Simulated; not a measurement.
**CH6OSSi2: single points with varied inputs**

Aim: run CH6OSSi2 under a spread of inputs, and see what each costs and gives.

Computed with an electronic-structure code, Gaussian basis. Level: the settings change from run to run.

## (1) The geometry

The geometry comes from an earlier relaxation with PBE0-D4 in a triple-zeta def2 set; it is a stationary point, not always the lowest conformer.

SMILES `O[Si]1(S)C[SiH2]1`, 11 atoms, charge 0, spin multiplicity 1.

Atoms are counted from 1 here; the program's logs count them from 0.

Bond lengths: O1–Si2 1.642 Å, O1–H6 0.960 Å, Si2–S3 2.123 Å, Si2–C4 1.860 Å, Si2–Si5 2.242 Å, S3–H7 1.347 Å, C4–Si5 1.929 Å, C4–H8 1.090 Å, C4–H9 1.088 Å, Si5–H10 1.483 Å, Si5–H11 1.483 Å. Angles: Si2–O1–H6 116.5°, O1–Si2–S3 114.6°, O1–Si2–C4 113.2°, O1–Si2–Si5 124.7°, S3–Si2–C4 118.0°, S3–Si2–Si5 117.2°, C4–Si2–Si5 55.2°, Si2–S3–H7 95.1°, Si2–C4–Si5 72.5°, Si2–C4–H8 116.9°, Si2–C4–H9 118.6°, Si5–C4–H8 114.5°, Si5–C4–H9 117.5°, H8–C4–H9 111.7°, Si2–Si5–C4 52.3°, Si2–Si5–H10 123.6°, Si2–Si5–H11 122.2°, C4–Si5–H10 116.6° and more.

## (2) wB97/pcseg-2

Set apart from the defaults: charge -1, multiplicity 2, density fitting with def2-universal-jkfit, finite nuclei.

Input file in.yaml:

```yaml
crystal:
  periodic: [false, false, false]
  atoms:
    - {symbol: O, position_ang: [-0.846973, 1.277206, 1.471537]}
    - {symbol: Si, position_ang: [0.122753, 0.598572, 0.333688]}
    - {symbol: S, position_ang: [1.481544, 1.946487, -0.585713]}
    - {symbol: C, position_ang: [-0.766506, -0.620919, -0.752707]}
    - {symbol: Si, position_ang: [0.602293, -1.587577, 0.202722]}
    - {symbol: H, position_ang: [-0.407367, 1.722416, 2.199094]}
    - {symbol: H, position_ang: [0.526605, 2.730417, -1.122387]}
    - {symbol: H, position_ang: [-1.785638, -0.882762, -0.469387]}
    - {symbol: H, position_ang: [-0.658932, -0.533460, -1.831470]}
    - {symbol: H, position_ang: [1.716934, -2.135859, -0.607066]}
    - {symbol: H, position_ang: [0.080686, -2.571518, 1.182287]}
basis:
  gaussian: {orbitals: pcseg-2, fitting: {mean_field: def2-universal-jkfit}, nuclear_model: gaussian}
total_charge: -1
magnetization: {spin_polarized: true, initial_magnetization: 1}
hamiltonian: {xc: {name: wB97}}
output: {forces: true}
```

Run with:

```console
$ dft run in.yaml --threads 4 --pin off --events-out ev --progress --plain --max-ram 10444MiB
```

The log of the run:

```text
Functional definition: wB97
  name "wB97"
  cite "Chai & Head-Gordon, J. Chem. Phys. 128, 084106 (2008) doi:10.1063/1.2834918"
  cite "Becke, J. Chem. Phys. 107, 8554 (1997) doi:10.1063/1.475007"
  parameter omega = 0.4/bohr
  parameter cx1 = 1.13116
  parameter cx2 = -2.74915
  parameter cx3 = 12.0900
  parameter cx4 = -5.71642
  parameter css1 = -2.55352
  parameter css2 = 11.8926
  parameter css3 = -26.9452
  parameter css4 = 17.0927
  parameter cos1 = 3.99051
  parameter cos2 = -17.0066
  parameter cos3 = 1.07292
  parameter cos4 = 8.88211
  # The coefficients of nought are those of the uniform gas.
  exchange = spin_sum(e_x_unif_sr(omega)*poly(b97_u_x, 1, cx1, cx2, cx3, cx4)) + exact_x_lr(omega)
  correlation = spin_sum(e_c_pw_same_spin*poly(b97_u_same, 1, css1, css2, css3, css4))
      + integral(e_c_pw_opposite_spin*poly(b97_u_opposite, 1, cos1, cos2, cos3, cos4))
644 factors; integrals over basis functions are off by at most 1.2e0 eV
644 factors; integrals over basis functions are off by at most 4.4e-5 eV
mean field evaluation 1: about -29769.5776 eV, gradient 2.9e1 eV
mean field evaluation 2: about -29770.7668 eV, gradient 2.7e1 eV
mean field evaluation 4: about -29773.6230 eV, gradient 2.0e0 eV
mean field evaluation 8: about -29773.6907 eV, gradient 3.3e-1 eV
mean field evaluation 16: about -29773.7082 eV, gradient 1.6e-2 eV
mean field evaluation 32: about -29773.7083 eV, gradient 1.9e-4 eV
mean field -29773.70825438 eV, -1094.1635970040 hartree, gradient 1.4e-6 eV, S^2 0.762977; 6 other end points of the search recorded, 0 dependent functions left out
the calculation of the forces begins
reference -29773.70824967 eV, -1094.1635968310 hartree; 33, 32 occupied and 213, 214 virtual orbitals, 644 factors
Total energy: -29773.70824967 eV, -1094.1635968310 hartree
Atom 0 at    -0.846973     1.277206     1.471537 Å, force    -1.905112     1.084614     0.297384 eV/Å
Atom 1 at     0.122753     0.598572     0.333688 Å, force     0.858019    -0.434883     1.577317 eV/Å
Atom 2 at     1.481544     1.946487    -0.585713 Å, force     0.151489     0.648529    -0.833848 eV/Å
Atom 3 at    -0.766506    -0.620919    -0.752707 Å, force    -0.085395     0.288717    -0.252897 eV/Å
Atom 4 at     0.602293    -1.587577     0.202722 Å, force     0.801954    -1.009060     0.057594 eV/Å
Atom 5 at    -0.407367     1.722416     2.199094 Å, force     0.260053    -0.067882     0.036293 eV/Å
Atom 6 at     0.526605     2.730417    -1.122387 Å, force     0.100806     0.049441    -0.149822 eV/Å
Atom 7 at    -1.785638    -0.882762    -0.469387 Å, force     0.098770     0.034814    -0.018042 eV/Å
Atom 8 at    -0.658932    -0.533460    -1.831470 Å, force     0.004855    -0.070801    -0.152129 eV/Å
Atom 9 at     1.716934    -2.135859    -0.607066 Å, force    -0.200299    -0.440310    -0.539606 eV/Å
Atom 10 at     0.080686    -2.571518     1.182287 Å, force    -0.085141    -0.083179    -0.022244 eV/Å
Dipole moment:    -0.177404     0.578010    -0.136705 e Å
```

It took 41 s on 4 threads of Arm Neoverse V2, shared host; peak memory 0.91 GiB.

Largest force 2.212 eV/Å, ⟨S²⟩ 0.763.

## (3) CAM-B3LYP/ANO-RCC-VTZP

in.yaml: that of step 2 with these lines changed.

```diff
@@ -15,6 +15,3 @@
 basis:
-  gaussian: {orbitals: pcseg-2, fitting: {mean_field: def2-universal-jkfit}, nuclear_model: gaussian}
-total_charge: -1
-magnetization: {spin_polarized: true, initial_magnetization: 1}
-hamiltonian: {xc: {name: wB97}}
-output: {forces: true}
+  gaussian: {orbitals: ANO-RCC-VTZP}
+hamiltonian: {xc: {name: CAM-B3LYP}}
```

The command is unchanged.

The log of the run:

```text
Functional definition: CAM-B3LYP
  name "CAM-B3LYP"
  cite "Yanai, Tew & Handy, Chem. Phys. Lett. 393, 51 (2004) doi:10.1016/j.cplett.2004.06.011"
  cite "Iikura, Tsuneda, Yanai & Hirao, J. Chem. Phys. 115, 3540 (2001) doi:10.1063/1.1383587"
  cite "Becke, Phys. Rev. A 38, 3098 (1988) doi:10.1103/PhysRevA.38.3098"
  cite "Lee, Yang & Parr, Phys. Rev. B 37, 785 (1988) doi:10.1103/PhysRevB.37.785"
  cite "Vosko, Wilk & Nusair, Can. J. Phys. 58, 1200 (1980) doi:10.1139/p80-159"
  parameter alpha = 0.19
  parameter beta = 0.46
  parameter omega = 0.33/bohr
  parameter ac = 0.81
  # Exact exchange under (alpha + beta erf(omega r))/r, Becke's under what is left of 1/r.
  exchange = (1 - alpha - beta)*b88_x + beta*b88_x_sr(omega) + alpha*exact_x + beta*exact_x_lr(omega)
  correlation = (1 - ac)*vwn5_c + ac*lyp_c
1831 factors; their error is unknown
536 factors; integrals over basis functions are off by at most 1.6e-5 eV
mean field evaluation 1: about -29830.8873 eV, gradient 6.9e1 eV
mean field evaluation 2: about -29825.0435 eV, gradient 8.7e1 eV
mean field evaluation 4: about -29840.0454 eV, gradient 4.5e0 eV
mean field evaluation 8: about -29840.0900 eV, gradient 4.4e-2 eV
mean field evaluation 16: about -29840.2518 eV, gradient 5.1e-5 eV
mean field -29840.25177857 eV, -1096.6090264135 hartree, gradient 5.1e-5 eV, S^2 0.000000; 0 other end points of the search recorded, 0 dependent functions left out
reference -29840.25194798 eV, -1096.6090326392 hartree; 32, 32 occupied and 214, 214 virtual orbitals, 1831 factors
Total energy: -29840.25194798 eV, -1096.6090326392 hartree
Relativity: scalar
```

It took 9.5 s on 4 threads of Arm Neoverse V2, shared host; peak memory 0.94 GiB.

## (4) revPBE0/def2-SVPD

This run has charge +1, multiplicity 2, restricted open-shell orbitals, a point charge of 1.00 e beside it, D3(BJ) with three-body dispersion, the search for lower states set to off.

in.yaml: that of step 3 with these lines changed.

```diff
@@ -15,3 +15,6 @@
 basis:
-  gaussian: {orbitals: ANO-RCC-VTZP}
-hamiltonian: {xc: {name: CAM-B3LYP}}
+  gaussian: {orbitals: def2-SVPD, point_charges: [{charge: 1.00, position_ang: [4.484, 0.861, 0.267]}]}
+total_charge: 1
+magnetization: {spin_polarized: false, initial_magnetization: 1}
+hamiltonian: {xc: {name: revPBE0}, dispersion: d3bjatm}
+scf: {lower_state_search: off}
```

Launched as before.

The log of the run:

```text
Functional definition: revPBE0
  name "revPBE0"
  cite "Zhang & Yang, Phys. Rev. Lett. 80, 890 (1998) doi:10.1103/PhysRevLett.80.890"
  cite "Adamo & Barone, J. Chem. Phys. 110, 6158 (1999) doi:10.1063/1.478522"
  cite "Perdew, Burke & Ernzerhof, Phys. Rev. Lett. 77, 3865 (1996) doi:10.1103/PhysRevLett.77.3865"
  parameter a = 0.25
  parameter kappa = 1.245
  parameter beta = 0.06672455060314922
  exchange = (1 - a)*pbe_x(kappa = kappa, mu = beta*pi^2/3) + a*exact_x
  correlation = pbe_c(beta = beta)
these checks for a lower state are left out or cut short: stability, starts, cluster_reference, orbital_swaps, neighbouring_geometries, increment
1503 factors; their error is unknown
mean field evaluation 1: about -29732.2374 eV, gradient 8.0e1 eV
mean field evaluation 2: about -29680.5093 eV, gradient 1.5e2 eV
mean field evaluation 4: about -29745.1511 eV, gradient 1.1e1 eV
mean field evaluation 8: about -29745.5529 eV, gradient 2.0e-1 eV
mean field evaluation 16: about -29745.7676 eV, gradient 3.1e-4 eV
mean field -29745.76757262 eV, -1093.1367958883 hartree, gradient 3.1e-6 eV, S^2 0.750000; 0 other end points of the search recorded, 0 dependent functions left out
reference -29745.76763257 eV, -1093.1367980916 hartree; 32, 31 occupied and 134, 135 virtual orbitals, 1503 factors
Total energy: -29746.40414844 eV, -1093.1601896183 hartree
Checks for a lower state left out: stability, starts, cluster_reference, orbital_swaps, neighbouring_geometries, increment
```

It took 2.6 s on 4 threads of Arm Neoverse V2, shared host; peak memory 0.45 GiB.

## (5) wB97X/def2-mTZVPP

This run has finite nuclei, high accuracy.

in.yaml: that of step 4 with these lines changed.

```diff
@@ -15,6 +15,5 @@
 basis:
-  gaussian: {orbitals: def2-SVPD, point_charges: [{charge: 1.00, position_ang: [4.484, 0.861, 0.267]}]}
-total_charge: 1
-magnetization: {spin_polarized: false, initial_magnetization: 1}
-hamiltonian: {xc: {name: revPBE0}, dispersion: d3bjatm}
-scf: {lower_state_search: off}
+  gaussian: {orbitals: def2-mTZVPP, nuclear_model: gaussian}
+hamiltonian: {xc: {name: wB97X}}
+accuracy: high
+output: {forces: true}
```

Same command.

The log of the run:

```text
Functional definition: wB97X
  name "wB97X"
  cite "Chai & Head-Gordon, J. Chem. Phys. 128, 084106 (2008) doi:10.1063/1.2834918"
  cite "Becke, J. Chem. Phys. 107, 8554 (1997) doi:10.1063/1.475007"
  parameter omega = 0.3/bohr
  parameter cx = 0.157706
  parameter cx1 = 0.726479
  parameter cx2 = 1.04760
  parameter cx3 = -5.70635
  parameter cx4 = 13.2794
  parameter css1 = -4.33879
  parameter css2 = 18.2308
  parameter css3 = -31.7430
  parameter css4 = 17.2901
  parameter cos1 = 2.37031
  parameter cos2 = -11.3995
  parameter cos3 = 6.58405
  parameter cos4 = -3.78132
  # The coefficients of nought are those of the uniform gas.
  exchange = spin_sum(e_x_unif_sr(omega)*poly(b97_u_x, 1 - cx, cx1, cx2, cx3, cx4)) + cx*exact_x_sr(omega)
      + exact_x_lr(omega)
  correlation = spin_sum(e_c_pw_same_spin*poly(b97_u_same, 1, css1, css2, css3, css4))
      + integral(e_c_pw_opposite_spin*poly(b97_u_opposite, 1, cos1, cos2, cos3, cos4))
3129 factors; integrals over basis functions are off by at most 1.3e-8 eV
544 factors; integrals over basis functions are off by at most 1.6e-9 eV
mean field evaluation 1: about -29767.7897 eV, gradient 5.7e1 eV
mean field evaluation 2: about -29767.8564 eV, gradient 5.9e1 eV
mean field evaluation 4: about -29773.9065 eV, gradient 2.5e0 eV
mean field evaluation 8: about -29774.0712 eV, gradient 2.4e-1 eV
mean field evaluation 16: about -29774.0714 eV, gradient 1.4e-4 eV
mean field -29774.07140654 eV, -1094.1769426000 hartree, gradient 3.6e-8 eV, S^2 0.000000; 0 other end points of the search recorded, 0 dependent functions left out
the calculation of the forces begins
reference -29774.07140289 eV, -1094.1769424657 hartree; 32, 32 occupied and 122, 122 virtual orbitals, 3129 factors
Total energy: -29774.07140289 eV, -1094.1769424657 hartree
Atom 0 at    -0.846973     1.277206     1.471537 Å, force    -0.037238     0.121547     0.166302 eV/Å
Atom 1 at     0.122753     0.598572     0.333688 Å, force     0.070837    -0.278972    -0.108867 eV/Å
Atom 2 at     1.481544     1.946487    -0.585713 Å, force    -0.004438     0.128537    -0.064607 eV/Å
Atom 3 at    -0.766506    -0.620919    -0.752707 Å, force    -0.004534    -0.041485    -0.046651 eV/Å
Atom 4 at     0.602293    -1.587577     0.202722 Å, force     0.014816    -0.072974     0.036214 eV/Å
Atom 5 at    -0.407367     1.722416     2.199094 Å, force    -0.053071     0.020632     0.028152 eV/Å
Atom 6 at     0.526605     2.730417    -1.122387 Å, force     0.056762    -0.010569     0.009895 eV/Å
Atom 7 at    -1.785638    -0.882762    -0.469387 Å, force    -0.000411     0.015453    -0.009548 eV/Å
Atom 8 at    -0.658932    -0.533460    -1.831470 Å, force    -0.012624     0.003654    -0.003734 eV/Å
Atom 9 at     1.716934    -2.135859    -0.607066 Å, force    -0.069163     0.047126     0.054156 eV/Å
Atom 10 at     0.080686    -2.571518     1.182287 Å, force     0.039063     0.067052    -0.061312 eV/Å
Dipole moment:    -0.070029     0.086994     0.082930 e Å
```

Run time: 23 s. Hardware: 4 threads of Arm Neoverse V2, shared host; peak memory 1.1 GiB.

Largest force 0.308 eV/Å, dipole 0.67 D.

## (6) PBE/aug-cc-pVTZ

Set apart from the defaults: atoms shaken by 0.03 Å, high accuracy.

Input file in.yaml:

```yaml
crystal:
  periodic: [false, false, false]
  atoms:
    - {symbol: O, position_ang: [-0.860996, 1.285804, 1.498022]}
    - {symbol: Si, position_ang: [0.149972, 0.583720, 0.380977]}
    - {symbol: S, position_ang: [1.447563, 1.954239, -0.617619]}
    - {symbol: C, position_ang: [-0.765454, -0.640825, -0.770837]}
    - {symbol: Si, position_ang: [0.667227, -1.604113, 0.248645]}
    - {symbol: H, position_ang: [-0.362597, 1.702552, 2.227696]}
    - {symbol: H, position_ang: [0.562208, 2.764651, -1.063936]}
    - {symbol: H, position_ang: [-1.794616, -0.880265, -0.433914]}
    - {symbol: H, position_ang: [-0.682352, -0.552938, -1.793856]}
    - {symbol: H, position_ang: [1.703109, -2.214141, -0.630007]}
    - {symbol: H, position_ang: [0.110382, -2.609502, 1.174911]}
basis:
  gaussian: {orbitals: aug-cc-pVTZ}
hamiltonian: {xc: {name: PBE}}
accuracy: high
output: {forces: true}
```

The command is unchanged.

The log of the run:

```text
Functional definition: PBE
  name "PBE"
  cite "Perdew, Burke & Ernzerhof, Phys. Rev. Lett. 77, 3865 (1996) doi:10.1103/PhysRevLett.77.3865"
  parent pbe
  parameter kappa = 0.804
  parameter beta = 0.06672455060314922
  exchange = pbe_x(kappa = kappa, mu = beta*pi^2/3)
  correlation = pbe_c(beta = beta)
5748 factors; integrals over basis functions are off by at most 3.5e-9 eV
mean field evaluation 1: about -29740.4256 eV, gradient 9.5e1 eV
mean field evaluation 2: about -29635.2183 eV, gradient 2.0e2 eV
mean field evaluation 4: about -29757.0490 eV, gradient 3.1e1 eV
mean field evaluation 8: about -29759.2904 eV, gradient 9.0e-1 eV
mean field evaluation 16: about -29759.2896 eV, gradient 6.5e-4 eV
mean field -29759.28956676 eV, -1093.6337200076 hartree, gradient 5.7e-8 eV, S^2 0.000000; 0 other end points of the search recorded, 0 dependent functions left out
the calculation of the forces begins
reference -29759.28957544 eV, -1093.6337203264 hartree; 32, 32 occupied and 348, 348 virtual orbitals, 5748 factors
Total energy: -29759.28957544 eV, -1093.6337203264 hartree
Atom 0 at    -0.860996     1.285804     1.498022 Å, force     0.181981     0.154653     0.546007 eV/Å
Atom 1 at     0.149972     0.583720     0.380977 Å, force    -0.571848    -0.194641    -1.026940 eV/Å
Atom 2 at     1.447563     1.954239    -0.617619 Å, force     2.152132    -1.245992     0.793027 eV/Å
Atom 3 at    -0.765454    -0.640825    -0.770837 Å, force     0.005293    -0.118433     3.503641 eV/Å
Atom 4 at     0.667227    -1.604113     0.248645 Å, force    -0.554589     0.034286    -0.757582 eV/Å
Atom 5 at    -0.362597     1.702552     2.227696 Å, force    -0.268043    -0.038829    -0.104995 eV/Å
Atom 6 at     0.562208     2.764651    -1.063936 Å, force    -1.751435     1.348930    -0.760667 eV/Å
Atom 7 at    -1.794616    -0.880265    -0.433914 Å, force     0.389380    -0.036128    -0.147480 eV/Å
Atom 8 at    -0.682352    -0.552938    -1.793856 Å, force     0.277924     0.211239    -2.393297 eV/Å
Atom 9 at     1.703109    -2.214141    -0.630007 Å, force     0.228257     0.060468     0.031924 eV/Å
Atom 10 at     0.110382    -2.609502     1.174911 Å, force    -0.089052    -0.175553     0.316360 eV/Å
Dipole moment:    -0.021266     0.068448     0.135224 e Å
```

Wall time 50 s (4 threads of Arm Neoverse V2, shared host); peak memory 4.8 GiB.

Largest force 3.506 eV/Å, dipole 0.74 D.

## (7) r2SCAN50/def2-mTZVP

Input file in.yaml:

```yaml
crystal:
  periodic: [false, false, false]
  atoms:
    - {symbol: O, position_ang: [-0.846973, 1.277206, 1.471537]}
    - {symbol: Si, position_ang: [0.122753, 0.598572, 0.333688]}
    - {symbol: S, position_ang: [1.481544, 1.946487, -0.585713]}
    - {symbol: C, position_ang: [-0.766506, -0.620919, -0.752707]}
    - {symbol: Si, position_ang: [0.602293, -1.587577, 0.202722]}
    - {symbol: H, position_ang: [-0.407367, 1.722416, 2.199094]}
    - {symbol: H, position_ang: [0.526605, 2.730417, -1.122387]}
    - {symbol: H, position_ang: [-1.785638, -0.882762, -0.469387]}
    - {symbol: H, position_ang: [-0.658932, -0.533460, -1.831470]}
    - {symbol: H, position_ang: [1.716934, -2.135859, -0.607066]}
    - {symbol: H, position_ang: [0.080686, -2.571518, 1.182287]}
basis:
  gaussian: {orbitals: def2-mTZVP}
hamiltonian: {xc: {name: r2SCAN50}}
output: {forces: true}
```

Launched as before.

The log of the run:

```text
Functional definition: r2SCAN50
  name "r2SCAN50"
  cite "Bursch, Neugebauer, Ehlert & Grimme, J. Chem. Phys. 156, 134105 (2022) doi:10.1063/5.0086040"
  cite "Furness, Kaplan, Ning, Perdew & Sun, J. Phys. Chem. Lett. 11, 8208 (2020) doi:10.1021/acs.jpclett.0c02405"
  cite "Furness, Kaplan, Ning, Perdew & Sun, J. Phys. Chem. Lett. 11, 9248 (2020) doi:10.1021/acs.jpclett.0c03077"
  parent r2scan
  parameter a = 0.5
  parameter k0 = 0.174
  parameter k1 = 0.065
  parameter a1 = 4.9479
  exchange = (1 - a)*r2scan_x(k0 = k0, k1 = k1, a1 = a1) + a*exact_x
  correlation = r2scan_c
1159 factors; integrals over basis functions are off by at most 1.2e-3 eV
mean field evaluation 1: about -29762.7990 eV, gradient 5.8e1 eV
mean field evaluation 2: about -29761.7183 eV, gradient 6.2e1 eV
mean field evaluation 4: about -29769.5153 eV, gradient 2.7e0 eV
mean field evaluation 8: about -29769.5777 eV, gradient 1.1e-1 eV
mean field evaluation 16: about -29769.5777 eV, gradient 3.7e-5 eV
mean field -29769.57772771 eV, -1094.0118029488 hartree, gradient 3.7e-5 eV, S^2 0.000000; 0 other end points of the search recorded, 0 dependent functions left out
the calculation of the forces begins
reference -29769.57773575 eV, -1094.0118032444 hartree; 32, 32 occupied and 95, 95 virtual orbitals, 1159 factors
Total energy: -29769.57773575 eV, -1094.0118032444 hartree
Atom 0 at    -0.846973     1.277206     1.471537 Å, force     0.449961     0.090500     0.069037 eV/Å
Atom 1 at     0.122753     0.598572     0.333688 Å, force    -0.234589    -0.082692     0.098439 eV/Å
Atom 2 at     1.481544     1.946487    -0.585713 Å, force    -0.173202     0.021689     0.007584 eV/Å
Atom 3 at    -0.766506    -0.620919    -0.752707 Å, force     0.018526     0.013326    -0.017289 eV/Å
Atom 4 at     0.602293    -1.587577     0.202722 Å, force    -0.102996    -0.116356    -0.074892 eV/Å
Atom 5 at    -0.407367     1.722416     2.199094 Å, force    -0.205591    -0.192313    -0.302071 eV/Å
Atom 6 at     0.526605     2.730417    -1.122387 Å, force     0.082191    -0.023548     0.022894 eV/Å
Atom 7 at    -1.785638    -0.882762    -0.469387 Å, force     0.266706     0.084608    -0.090460 eV/Å
Atom 8 at    -0.658932    -0.533460    -1.831470 Å, force    -0.045122    -0.040401     0.282841 eV/Å
Atom 9 at     1.716934    -2.135859    -0.607066 Å, force    -0.140685     0.100351     0.125686 eV/Å
Atom 10 at     0.080686    -2.571518     1.182287 Å, force     0.084801     0.144837    -0.121771 eV/Å
Dipole moment:    -0.094146     0.097569     0.088525 e Å
```

It took 3.4 s on 4 threads of Arm Neoverse V2, shared host; peak memory 0.3 GiB.

Largest force 0.464 eV/Å, dipole 0.78 D.

(Part 1 of 2 ends here.)
